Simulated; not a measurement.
# SiAgPt5: one candidate structure, part 2 of 4

Where does SiAgPt5 go from the start given, structure listed in a database for this formula (P4/mmm, No. 123)?

DFT r2SCAN, scalar-relativistic, plane waves, PAW. The steps go on from the part before.

## Step 3: Rough relaxation on the coarse mesh

File input.yaml:

```yaml
crystal:
  lattice:
    - [3.973763, 0.0, 0.0]
    - [0.0, 3.973763, 0.0]
    - [0.0, 0.0, 7.103693]
  atoms:
    - { symbol: Si, position: [0.0, 0.0, 0.5] }
    - { symbol: Ag, position: [0.5, 0.5, 0.0] }
    - { symbol: Pt, position: [0.0, 0.5, 0.295779] }
    - { symbol: Pt, position: [0.0, 0.5, 0.704221] }
    - { symbol: Pt, position: [0.5, 0.0, 0.295779] }
    - { symbol: Pt, position: [0.5, 0.0, 0.704221] }
    - { symbol: Pt, position: [0.0, 0.0, 0.0] }
basis:
  ecutwfc: 500
kpoints:
  mp_grid: { grid: [4, 4, 4] }
hamiltonian:
  xc: r2scan
scf:
  occupations: { method: gaussian, width: 0.1 }
  lower_state_search: "off"
output:
  forces: true
  stress: true
  eigenvalues: true
relax:
  adjacent_minimum: "off"
  f_tol: 0.04
  max_steps: 70
  cell: { stress_tol: 0.4 }
```

Run with:

```bash
dft run input.yaml --threads 1 --pin off --max-ram 2560MiB --backend cpu --events-out ev --progress --plain --runs-dir out
```

The program printed:

```text
Warning: RAYON_NUM_THREADS=1 ignored (pool sized by the plan → 1); use --threads N
Engine: dft, x86_64-unknown-linux-gnu
Pseudopotentials: kind: paw
Pseudopotential: Si, paw, valence charge 4, recommended cutoff 500 eV (meta_gga), Si.paw
Pseudopotential: Ag, paw, valence charge 19, recommended cutoff 500 eV (meta_gga), Ag.paw
Pseudopotential: Pt, paw, valence charge 18, recommended cutoff 500 eV (meta_gga), Pt.paw
Functional definition: r2SCAN
  parameter k0 = 0.174
  parameter k1 = 0.065
  parameter a1 = 4.9479
  exchange = r2scan_x(k0 = k0, k1 = k1, a1 = a1)
  correlation = r2scan_c
Crystal: 7 atoms, lattice volume = 112.173 Å³
Basis set: ecut = 500 eV, 2857 PW (Γ), exchange–correlation on 120×120×216 points (64 copies of the dense FFT grid, shifted against one another)
Bands: 68, of which v1, the nominal top of the filled ones, is band 57 counted from 1 (56 counted from 0)
Symmetry: 16 space group operations
Space group: P4/mmm (ITA 123), of the structure as read, at distance tolerance 4.8e-5 Å
k-points: 18 of 64
Non-local potential: Si, projectors of the file, l = 0: 2, l = 1: 2, l = 2: 2
Non-local potential: Ag, projectors of the file, l = 0: 3, l = 1: 2, l = 2: 2, l = 3: 1
Non-local potential: Pt, projectors of the file, l = 0: 3, l = 1: 2, l = 2: 2, l = 3: 1
PAW form: soft (Blöchl's): semilocal exchange-correlation on the pseudo side does not see the compensation charge
PAW frozen core: Si, regenerated for the run's functional (the file was generated under x = pbe(κ = 0.804, μ = 0.2195149727645171), c = pbe(β = 0.06672455060314922))
PAW frozen core: Ag, regenerated for the run's functional (the file was generated under x = pbe(κ = 0.804, μ = 0.2195149727645171), c = pbe(β = 0.06672455060314922))
PAW frozen core: Pt, regenerated for the run's functional (the file was generated under x = pbe(κ = 0.804, μ = 0.2195149727645171), c = pbe(β = 0.06672455060314922))
PAW one-centre angular grid: Si, 302 points (default); XC on 160 Gauss nodes
PAW one-centre angular grid: Ag, 590 points (default); XC on 160 Gauss nodes
PAW one-centre angular grid: Pt, 590 points (default); XC on 160 Gauss nodes
Initial density: superposition of atomic densities (neutral atoms: chi_scale 0, normalization atom), corrected by the library's trained network
Initial wavefunctions: pseudopotential atomic-orbital guess
Functional: x = r2scan, c = r2scan; τ floored in thin density (d = 2e-4 eV/Å³)
SCF iter   1: F=-70929.045741 eV  HF=-70929.230499 eV  |F-HF|=1.85e-1  |Δ(HF+E_count)|=         —  Δρ=1.53e-2  dr2=3.11e-1  dr2_τ=7.75e-2  ethr=1.77e-3  ⟨swp⟩=5.9  Hψ=4641  notcnv=0  defer=9
preconditioner: auto → Kerker (q_TF=auto, 2.732 Å⁻¹)  [metal: Δε(μ)=0.061 eV  Ē_g=8.992 eV  σ=0.100 eV  W_gap=0.33  n_scr=38 (ndim 8)  ℏωp=28.3 eV  f_vac=0.007  D(μ)=4.86/eV (n_scr^D=38)]
SCF iter   2: F=-70929.209524 eV  HF=-70929.223302 eV  |F-HF|=1.38e-2  |Δ(HF+E_count)|=   7.20e-3  Δρ=5.53e-3  dr2=3.37e-2  dr2_τ=8.34e-3  ethr=2.76e-4  ⟨swp⟩=2.2  Hψ=1968  notcnv=0  defer=84
SCF iter   3: F=-70929.222789 eV  HF=-70929.223949 eV  |F-HF|=1.16e-3  |Δ(HF+E_count)|=   6.47e-4  Δρ=2.30e-3  dr2=4.81e-3  dr2_τ=3.51e-4  ethr=2.98e-5  ⟨swp⟩=2.0  Hψ=1696  notcnv=0  defer=84
SCF iter   4: F=-70929.223903 eV  HF=-70929.224413 eV  |F-HF|=5.10e-4  |Δ(HF+E_count)|=   4.64e-4  Δρ=7.95e-4  dr2=9.16e-4  dr2_τ=2.60e-4  ethr=4.26e-6  ⟨swp⟩=2.0  Hψ=1780  notcnv=0  defer=84
SCF iter   5: F=-70929.224457 eV  HF=-70929.224425 eV  |F-HF|=3.23e-5  |Δ(HF+E_count)|=   1.19e-5  Δρ=2.62e-4  dr2=6.25e-5  dr2_τ=4.86e-6  ethr=8.11e-7  ⟨swp⟩=2.0  Hψ=1754  notcnv=0  defer=84
SCF iter   6: F=-70929.224459 eV  HF=-70929.224464 eV  |F-HF|=5.25e-6  |Δ(HF+E_count)|=   3.91e-5  Δρ=9.00e-5  dr2=1.53e-5  dr2_τ=7.17e-7  ethr=5.53e-8  ⟨swp⟩=2.0  Hψ=1690  notcnv=0  defer=84
SCF iter   7: F=-70929.224464 eV  HF=-70929.224466 eV  |F-HF|=1.41e-6  |Δ(HF+E_count)|=   1.49e-6  Δρ=3.50e-5  dr2=2.41e-6  dr2_τ=8.90e-8  ethr=1.36e-8  ⟨swp⟩=2.0  Hψ=1703  notcnv=0  defer=84
SCF iter   8: F=-70929.224465 eV  HF=-70929.224466 eV  |F-HF|=3.94e-7  |Δ(HF+E_count)|=   5.26e-8  Δρ=2.37e-5  dr2=6.38e-7  dr2_τ=3.77e-8  ethr=2.14e-9  ⟨swp⟩=2.0  Hψ=2037  notcnv=0  defer=84
SCF iter   9: F=-70929.224465 eV  HF=-70929.224465 eV  |F-HF|=5.41e-8  |Δ(HF+E_count)|=   1.22e-7  Δρ=4.14e-6  dr2=8.45e-8  dr2_τ=1.92e-9  ethr=8.85e-11  ⟨swp⟩=8.1  Hψ=5843  notcnv=0
SCF 1 converged in 9 iterations: F = -70929.224465 eV  dr2 = 8.45e-8
relax step   1: F+E_penalty+E_count = -70929.22446538 eV  Δ(F+E_penalty+E_count) = +0.000e0 eV  max|allowed force component| = 1.325e-1 eV/Å  Δτ_max = 0.0000 Å  P = -5.707 GPa  Ω = 112.173 Å³  (9 SCF iters, dr2 threshold 1.00e-7 eV, accepted)
Crystal: 7 atoms, lattice volume = 105.176 Å³
Basis set: ecut = 500 eV, 2641 PW (Γ), exchange–correlation on 120×120×216 points (64 copies of the dense FFT grid, shifted against one another)
Initial density: handed on by an earlier stage of this run
Initial wavefunctions: those handed on with the density
iter 1 solved again at ethr=7.05e-5 eV; its pass at ethr=3.10e-3 eV (dr2=7.96e-2 eV) is discarded
SCF iter   1: F=-70929.088813 eV  HF=-70928.289613 eV  |F-HF|=7.99e-1  |Δ(HF+E_count)|=         —  Δρ=8.02e-3  dr2=8.49e-2  dr2_τ=1.23e0  ethr=7.05e-5  ⟨swp⟩=1.9  Hψ=5497  notcnv=0
preconditioner: auto → Kerker (q_TF=auto, 2.761 Å⁻¹)  [metal: Δε(μ)=0.092 eV  Ē_g=9.552 eV  σ=0.100 eV  W_gap=0.41  n_scr=38 (ndim 8)  ℏωp=29.2 eV  f_vac=0.005  D(μ)=3.66/eV (n_scr^D=36)]
SCF iter   2: F=-70929.153930 eV  HF=-70929.160154 eV  |F-HF|=6.22e-3  |Δ(HF+E_count)|=   8.71e-1  Δρ=3.05e-3  dr2=1.16e-2  dr2_τ=3.06e-3  ethr=7.05e-5  ⟨swp⟩=2.0  Hψ=2413  notcnv=0
SCF iter   3: F=-70929.157256 eV  HF=-70929.160581 eV  |F-HF|=3.32e-3  |Δ(HF+E_count)|=   4.26e-4  Δρ=1.73e-3  dr2=5.09e-3  dr2_τ=2.30e-4  ethr=1.03e-5  ⟨swp⟩=1.1  Hψ=1407  notcnv=0
SCF iter   4: F=-70929.160241 eV  HF=-70929.160368 eV  |F-HF|=1.27e-4  |Δ(HF+E_count)|=   2.12e-4  Δρ=3.61e-4  dr2=2.06e-4  dr2_τ=7.51e-5  ethr=4.51e-6  ⟨swp⟩=2.1  Hψ=1745  notcnv=0
SCF iter   5: F=-70929.160341 eV  HF=-70929.160356 eV  |F-HF|=1.47e-5  |Δ(HF+E_count)|=   1.24e-5  Δρ=1.46e-4  dr2=3.08e-5  dr2_τ=1.99e-6  ethr=1.83e-7  ⟨swp⟩=2.1  Hψ=1750  notcnv=0
SCF iter   6: F=-70929.160358 eV  HF=-70929.160359 eV  |F-HF|=7.55e-7  |Δ(HF+E_count)|=   2.60e-6  Δρ=3.90e-5  dr2=2.34e-6  dr2_τ=2.28e-7  ethr=2.73e-8  ⟨swp⟩=2.0  Hψ=1730  notcnv=0
SCF iter   7: F=-70929.160359 eV  HF=-70929.160359 eV  |F-HF|=3.41e-7  |Δ(HF+E_count)|=   4.06e-7  Δρ=2.73e-5  dr2=7.45e-7  dr2_τ=5.72e-8  ethr=6.19e-10  ⟨swp⟩=7.3  Hψ=5038  notcnv=0
SCF iter   8: F=-70929.160359 eV  HF=-70929.160359 eV  |F-HF|=2.02e-8  |Δ(HF+E_count)|=   1.40e-8  Δρ=7.89e-6  dr2=8.97e-8  dr2_τ=4.44e-9  ethr=6.19e-10  ⟨swp⟩=4.1  Hψ=3652  notcnv=0
SCF 2 converged in 8 iterations: F = -70929.160359 eV  dr2 = 8.97e-8
relax step   2: F+E_penalty+E_count = -70929.16035893 eV  Δ(F+E_penalty+E_count) = +6.411e-2 eV  max|allowed force component| = 3.927e-1 eV/Å  Δτ_max = 0.0236 Å  P = +8.816 GPa  Ω = 105.176 Å³  energy of the carried Pulay correction = +3.126e-3 eV  (8 SCF iters, dr2 threshold 7.00e-7 eV, rejected (line search))
Crystal: 7 atoms, lattice volume = 109.441 Å³
Basis set: ecut = 500 eV, 2785 PW (Γ), exchange–correlation on 120×120×216 points (64 copies of the dense FFT grid, shifted against one another)
iter 1 solved again at ethr=4.81e-5 eV; its pass at ethr=3.10e-3 eV (dr2=5.44e-2 eV) is discarded
SCF iter   1: F=-70929.222169 eV  HF=-70928.740829 eV  |F-HF|=4.81e-1  |Δ(HF+E_count)|=         —  Δρ=7.07e-3  dr2=5.61e-2  dr2_τ=8.32e-1  ethr=4.81e-5  ⟨swp⟩=1.8  Hψ=5294  notcnv=0
preconditioner: auto → Kerker (q_TF=auto, 2.743 Å⁻¹)  [metal: Δε(μ)=0.084 eV  Ē_g=9.185 eV  σ=0.100 eV  W_gap=0.42  n_scr=38 (ndim 8)  ℏωp=28.6 eV  f_vac=0.006  D(μ)=4.83/eV (n_scr^D=38)]
SCF iter   2: F=-70929.273833 eV  HF=-70929.284235 eV  |F-HF|=1.04e-2  |Δ(HF+E_count)|=   5.43e-1  Δρ=3.62e-3  dr2=1.55e-2  dr2_τ=5.00e-3  ethr=4.81e-5  ⟨swp⟩=2.0  Hψ=2476  notcnv=0
preconditioner: auto → Resta (q_TF=auto, 2.743 Å⁻¹)  ε∞=10.7  [insulator: Δε(μ)=0.110 eV  Ē_g=9.186 eV  σ=0.100 eV  W_gap=0.53  n_scr=38 (ndim 8)  ℏωp=28.6 eV  f_vac=0.006  D(μ)=4.26/eV (n_scr^D=36)  ε∞_Penn≈10.7]
SCF iter   3: F=-70929.279579 eV  HF=-70929.282874 eV  |F-HF|=3.30e-3  |Δ(HF+E_count)|=   1.36e-3  Δρ=2.16e-3  dr2=5.46e-3  dr2_τ=3.47e-4  ethr=1.38e-5  ⟨swp⟩=1.1  Hψ=1396  notcnv=0
SCF iter   4: F=-70929.281774 eV  HF=-70929.282603 eV  |F-HF|=8.29e-4  |Δ(HF+E_count)|=   2.71e-4  Δρ=6.58e-4  dr2=9.71e-4  dr2_τ=2.05e-4  ethr=4.83e-6  ⟨swp⟩=2.0  Hψ=1797  notcnv=0
SCF iter   5: F=-70929.282403 eV  HF=-70929.282519 eV  |F-HF|=1.15e-4  |Δ(HF+E_count)|=   8.46e-5  Δρ=3.35e-4  dr2=1.61e-4  dr2_τ=1.30e-5  ethr=8.59e-7  ⟨swp⟩=2.1  Hψ=1380  notcnv=0
SCF iter   6: F=-70929.282515 eV  HF=-70929.282517 eV  |F-HF|=2.37e-6  |Δ(HF+E_count)|=   1.26e-6  Δρ=6.85e-5  dr2=7.24e-6  dr2_τ=2.78e-7  ethr=1.42e-7  ⟨swp⟩=2.0  Hψ=1815  notcnv=0
SCF iter   7: F=-70929.282533 eV  HF=-70929.282534 eV  |F-HF|=1.88e-6  |Δ(HF+E_count)|=   1.71e-5  Δρ=3.63e-5  dr2=2.47e-6  dr2_τ=1.51e-7  ethr=6.40e-9  ⟨swp⟩=2.0  Hψ=2072  notcnv=0
SCF iter   8: F=-70929.282534 eV  HF=-70929.282534 eV  |F-HF|=2.00e-7  |Δ(HF+E_count)|=   3.45e-7  Δρ=1.62e-5  dr2=3.29e-7  dr2_τ=1.53e-8  ethr=2.19e-9  ⟨swp⟩=2.1  Hψ=1625  notcnv=0
SCF iter   9: F=-70929.282534 eV  HF=-70929.282534 eV  |F-HF|=2.55e-8  |Δ(HF+E_count)|=   4.61e-8  Δρ=5.13e-6  dr2=4.49e-8  dr2_τ=2.36e-9  ethr=2.91e-10  ⟨swp⟩=2.0  Hψ=2031  notcnv=0
SCF iter  10: F=-70929.282534 eV  HF=-70929.282534 eV  |F-HF|=1.75e-10  |Δ(HF+E_count)|=   4.64e-9  Δρ=8.70e-7  dr2=8.40e-10  dr2_τ=1.03e-10  ethr=3.96e-12  ⟨swp⟩=5.0  Hψ=5379  notcnv=0
SCF 3 converged in 10 iterations: F = -70929.282534 eV  dr2 = 8.40e-10
relax step   3: F+E_penalty+E_count = -70929.28253404 eV  Δ(F+E_penalty+E_count) = -5.807e-2 eV  max|allowed force component| = 6.753e-2 eV/Å  Δτ_max = 0.0019 Å  P = -0.700 GPa  Ω = 109.441 Å³  energy of the carried Pulay correction = +1.197e-3 eV  (10 SCF iters, accepted)
[... 9 lines left out ...]
relax step   4: F+E_penalty+E_count = -70929.28397762 eV  Δ(F+E_penalty+E_count) = -1.444e-3 eV  max|allowed force component| = 1.532e-2 eV/Å  Δτ_max = 0.0034 Å  P = +0.061 GPa  Ω = 109.083 Å³  energy of the carried Pulay correction = +1.356e-3 eV  (5 SCF iters, dr2 threshold 7.00e-7 eV, accepted)
Initial wavefunctions: pseudopotential atomic-orbital guess (no wavefunctions were taken with the density)
iter 1 solved again at ethr=2.79e-7 eV; its pass at ethr=3.10e-3 eV (dr2=3.15e-4 eV) is discarded
SCF iter   1: F=-70929.282748 eV  HF=-70929.282747 eV  |F-HF|=1.03e-6  |Δ(HF+E_count)|=         —  Δρ=7.07e-5  dr2=8.61e-7  dr2_τ=7.87e-6  ethr=2.79e-7  ⟨swp⟩=3.3  Hψ=7651  notcnv=0
preconditioner: auto → Resta (q_TF=auto, 2.744 Å⁻¹)  ε∞=10.7  [insulator: Δε(μ)=0.110 eV  Ē_g=9.218 eV  σ=0.100 eV  W_gap=0.53  n_scr=38 (ndim 8)  ℏωp=28.7 eV  f_vac=0.006  D(μ)=4.35/eV (n_scr^D=38)  ε∞_Penn≈10.7]
SCF iter   2: F=-70929.282761 eV  HF=-70929.282760 eV  |F-HF|=2.54e-7  |Δ(HF+E_count)|=   1.35e-5  Δρ=3.70e-5  dr2=2.52e-7  dr2_τ=2.13e-7  ethr=7.62e-10  ⟨swp⟩=2.4  Hψ=2059  notcnv=0
SCF iter   3: F=-70929.282761 eV  HF=-70929.282761 eV  |F-HF|=3.69e-8  |Δ(HF+E_count)|=   2.89e-7  Δρ=5.32e-6  dr2=5.78e-8  dr2_τ=8.72e-9  ethr=2.23e-10  ⟨swp⟩=2.0  Hψ=1805  notcnv=0
SCF iter   4: F=-70929.282761 eV  HF=-70929.282761 eV  |F-HF|=3.35e-10  |Δ(HF+E_count)|=  5.24e-10  Δρ=2.00e-6  dr2=7.70e-9  dr2_τ=2.49e-10  ethr=5.11e-11  ⟨swp⟩=1.6  Hψ=1249  notcnv=0
SCF iter   5: F=-70929.282761 eV  HF=-70929.282761 eV  |F-HF|=1.60e-10  |Δ(HF+E_count)|=   1.06e-9  Δρ=1.08e-6  dr2=1.08e-9  dr2_τ=2.88e-10  ethr=3.96e-12  ⟨swp⟩=4.6  Hψ=4137  notcnv=0
SCF 5 converged in 5 iterations: F = -70929.282761 eV  dr2 = 1.08e-9
relax step   5: F+E_penalty+E_count = -70929.28276074 eV  Δ(F+E_penalty+E_count) = +1.217e-3 eV  max|allowed force component| = 1.525e-2 eV/Å  Δτ_max = 0.0000 Å  P = +0.052 GPa  Ω = 109.083 Å³  stress off target by 5.26e-2 GPa  SCF on the basis re-selected at this cell (its energy is not comparable with the rows above)  (5 SCF iters)
basis re-selected at this cell: Δ(F+E_penalty+E_count) = +1.217e-3 eV, ΔP = -0.009 GPa vs the last step (what re-selecting the basis moved, of the pressure what is left beyond the Pulay correction that the steps carried, after the strain that the cell walked since its last selection, with what the two solves' SCF thresholds leave and, on support functions, any second-order correction that the steps lacked; it is no measure of the basis error at this ecutwfc). This SCF's stress stands 5.26e-2 GPa from its target on what of the cell is left free (relax.cell.stress_tol is 4.00e-1 GPa) and its largest allowed force component is 1.52e-2 eV/Å (relax.f_tol is 4.00e-2 eV/Å): within both
SCF converged after 5 iterations
Free energy (F): -70929.282761 eV
Harris-Foulkes:  -70929.282761 eV  (|F-HF|=1.60e-10)
Internal energy: -70929.261010 eV  (E = F + TS)
E sigma→0 (E₀):  -70929.271886 eV
Entropy (-TS):   -0.021750 eV (-3.107 meV/atom)
Fermi energy:    19.439133 eV
--- Per-component energies (eV) ---
  E_band       = -1177.601278
  E_kinetic    = 3767.779580
  E_local      = -11124.404802  (includes V_loc(G=0)·N_el)
  E_nonlocal   = 1114.899651
  E_hartree    = 4430.350753
  E_xc         = -1484.424645
  E_vxc        = -2007.059043  (∫ρ·V_xc dr)
  E_paw        = -51841.918252  (= ΣΔE_a)
  E_vpaw       = -1919.268731  (= ΣTr[D̂ρ^β])
  E_aug_tail   = 0.000790  (compensation charges beyond the density's cutoff)
  E_vtau       = 129.749849  (kinetic-family band-sum trace: ∫τ·v_τ [+ j·A + Jᵃ·Aᵃ] dr)
  E_ewald      = -15789.800870
  E_core_change = -1.743216  (= ΣΔE_core)
  E_smearing   = -0.021750  (= −TS)
  E_closure    = -0.000000  (closes the sum)
  Σ components = -70929.282761   (vs F -70929.282761, Δ=0.00e0)
--- Forces (eV/Å), atoms counted from 1 ---
  atom   1  Si     0.00000000    -0.00000000     0.00000000
  atom   2  Ag     0.00000000     0.00000000     0.00000000
  atom   3  Pt     0.00000000     0.00000000     0.01524910
  atom   4  Pt     0.00000000     0.00000000    -0.01524910
  atom   5  Pt     0.00000000     0.00000000     0.01524910
  atom   6  Pt     0.00000000     0.00000000    -0.01524910
  atom   7  Pt     0.00000000     0.00000000     0.00000000
  max |Σ_I F_I| component: 9.47e-30 eV/Å
--- Stress (GPa, compression-positive) ---
        0.051004       0.000000       0.000000
        0.000000       0.051004       0.000000
        0.000000       0.000000       0.052613
  P = ⅓ Tr σ = 0.0515 GPa (0.515 kbar)
--- Band table (eV; the first three rows and the last of 18) ---
  k-point 0: bands = ["-80.7090", "-80.7048", "-80.6844", "-80.6804", "-80.1170", "-74.5649", "-37.1866", "-37.1866", "-37.1761", "-34.5456", "-34.5456", "-34.5319", "-34.5319", "-34.4131", "-34.3590", "-34.3256", "-34.2633", "-34.1475", "-34.1475", "-34.1400", "-34.1400", "-33.8180", "-33.7350", "-33.7350", "7.8616", "11.2353", "12.4160", "13.3062", "13.3815", "13.4777", "13.6467", "13.6467", "13.9771", "13.9771", "14.1218", "14.2079", "14.3233", "14.7788", "16.1536", "16.1536", "16.3185", "16.4589", "17.1496", "17.1496", "17.6732", "17.8723", "18.0507", "18.2035", "18.2035", "18.6580", "18.7768", "18.8522", "18.9120", "18.9120", "19.1668", "20.2514", "20.2997", "20.5138", "20.5138", "23.7841", "25.0383", "25.6172", "26.0274", "26.0274", "27.7300", "27.7300", "27.8832", "28.3469"]
  k-point 1: bands = ["-80.7090", "-80.7049", "-80.6844", "-80.6804", "-80.1170", "-74.5649", "-37.1866", "-37.1866", "-37.1761", "-34.5442", "-34.5442", "-34.5333", "-34.5333", "-34.4187", "-34.3586", "-34.3186", "-34.2636", "-34.1477", "-34.1477", "-34.1399", "-34.1399", "-33.8194", "-33.7349", "-33.7349", "7.9644", "10.8191", "12.6097", "13.3028", "13.3028", "13.4359", "13.4497", "13.5371", "13.9953", "14.1578", "14.2756", "14.5681", "14.5681", "14.8882", "16.0164", "16.0164", "16.1184", "16.4443", "17.4472", "17.4472", "17.5418", "17.5418", "17.6775", "17.7723", "18.2762", "18.6053", "18.6053", "18.6687", "18.7670", "19.1687", "19.4028", "20.2518", "20.2993", "21.5116", "21.5116", "22.7086", "24.9479", "24.9479", "25.0440", "25.9276", "28.1615", "28.6007", "28.6007", "28.6112"]
  k-point 2: bands = ["-80.7089", "-80.7049", "-80.6844", "-80.6804", "-80.1170", "-74.5649", "-37.1866", "-37.1866", "-37.1761", "-34.5423", "-34.5423", "-34.5353", "-34.5353", "-34.4237", "-34.3583", "-34.3122", "-34.2639", "-34.1479", "-34.1479", "-34.1397", "-34.1397", "-33.8208", "-33.7349", "-33.7349", "8.0847", "10.4639", "12.7802", "13.1424", "13.1424", "13.5860", "13.5938", "13.6257", "13.7380", "13.9951", "14.3097", "14.9654", "15.1322", "15.1322", "15.7621", "15.8321", "15.8321", "16.5683", "16.9207", "16.9207", "17.6700", "18.0266", "18.0266", "18.0312", "18.0608", "18.0608", "18.4746", "18.6306", "18.8052", "19.1705", "19.7651", "20.2521", "20.2989", "21.7675", "23.1048", "23.1048", "23.3283", "23.3283", "25.0497", "26.1051", "28.5988", "28.6484", "29.2939", "29.4277"]
  k-point 17: bands = ["-80.6965", "-80.6965", "-80.6926", "-80.6926", "-80.1170", "-74.5649", "-37.1891", "-37.1891", "-37.1761", "-34.6658", "-34.6413", "-34.3846", "-34.3846", "-34.3576", "-34.3486", "-34.3308", "-34.3231", "-34.2951", "-34.2951", "-34.0490", "-34.0419", "-33.8219", "-33.7321", "-33.7321", "9.8420", "12.1550", "12.1550", "13.1664", "14.0905", "14.1145", "14.1145", "14.4714", "14.8820", "14.8820", "14.9458", "15.2039", "15.2039", "15.2286", "15.4808", "15.6185", "16.5155", "16.7572", "16.7572", "16.8486", "16.8486", "16.8802", "16.9877", "17.0467", "17.0467", "17.9264", "17.9264", "17.9520", "18.2369", "18.8345", "19.0505", "19.2608", "19.7002", "21.1635", "21.1635", "21.4871", "21.4871", "21.9907", "25.1513", "26.6266", "26.6266", "27.2588", "27.2588", "27.5716"]
--- Relaxed structure (4 steps of the walk, 3 accepted, 1 SCFs on fresh bases) ---
  F+E_penalty+E_count = -70929.28276074 eV   max|allowed force component| = 1.525e-2 eV/Å   (the final SCF, on the basis selected at the relaxed cell)
  cell:  # Å, volume = 109.0829 Å³
    - [3.934449163176614, 5.554109731691318e-34, 0.0]
    - [5.554109731691318e-34, 3.934449163176614, 0.0]
    - [0.0, 0.0, 7.046750604923469]
  atoms:
    - { symbol: Si, position: [2.0947005208758102e-35, 6.531571023776734e-36, 0.5] }
    - { symbol: Ag, position: [0.5, 0.5, 8.721436843669136e-21] }
    - { symbol: Pt, position: [2.7721988817271695e-36, 0.5, 0.2965263357609505] }
    - { symbol: Pt, position: [2.5828779824872658e-36, 0.5, 0.7034736642390497] }
    - { symbol: Pt, position: [0.5, 4.733022480997432e-37, 0.2965263357609505] }
    - { symbol: Pt, position: [0.5, -2.555832139738737e-36, 0.7034736642390497] }
    - { symbol: Pt, position: [-1.5591928344543632e-35, -5.584966527577208e-36, 8.721436843669136e-21] }
```

It took 71 s on 1 thread of Intel Xeon Platinum 8488C (Sapphire Rapids), shared host; peak memory 0.73 GiB.

Step by step:

| step | energy from step 1 (eV/cell) | largest force component (eV/Å) | pressure (GPa) | volume (Å³) |
| --- | --- | --- | --- | --- |
| 1 | 0.0000 | 0.1325 | -5.71 | 112.17 |
| 2 | 0.0641 | 0.3927 | 8.82 | 105.18 |
| 3 | -0.0581 | 0.0675 | -0.70 | 109.44 |
| 4 | -0.0595 | 0.0153 | 0.06 | 109.08 |
| 5 | -0.0583 | 0.0152 | 0.05 | 109.08 |

Step 1 is the start. Step 5 repeats the geometry before it on a plane-wave basis chosen anew for that cell, so its energy need not be comparable with the rows above. Step 2 was tried and not accepted.

|  | before | after | change |
| --- | --- | --- | --- |
| a (Å) | 3.974 | 3.934 | -1.0 % |
| b (Å) | 3.974 | 3.934 | -1.0 % |
| c (Å) | 7.104 | 7.047 | -0.8 % |
| volume (Å³/atom) | 16.02 | 15.58 | -2.8 % |
| shortest distance (Å) | 2.460 | 2.434 | -1.1 % |
| space group (0.01 Å) | P4/mmm | P4/mmm | same |

The run keeps the 16 symmetry operations of the start, so it could not have lowered the symmetry.

[end of part 2 of 4]
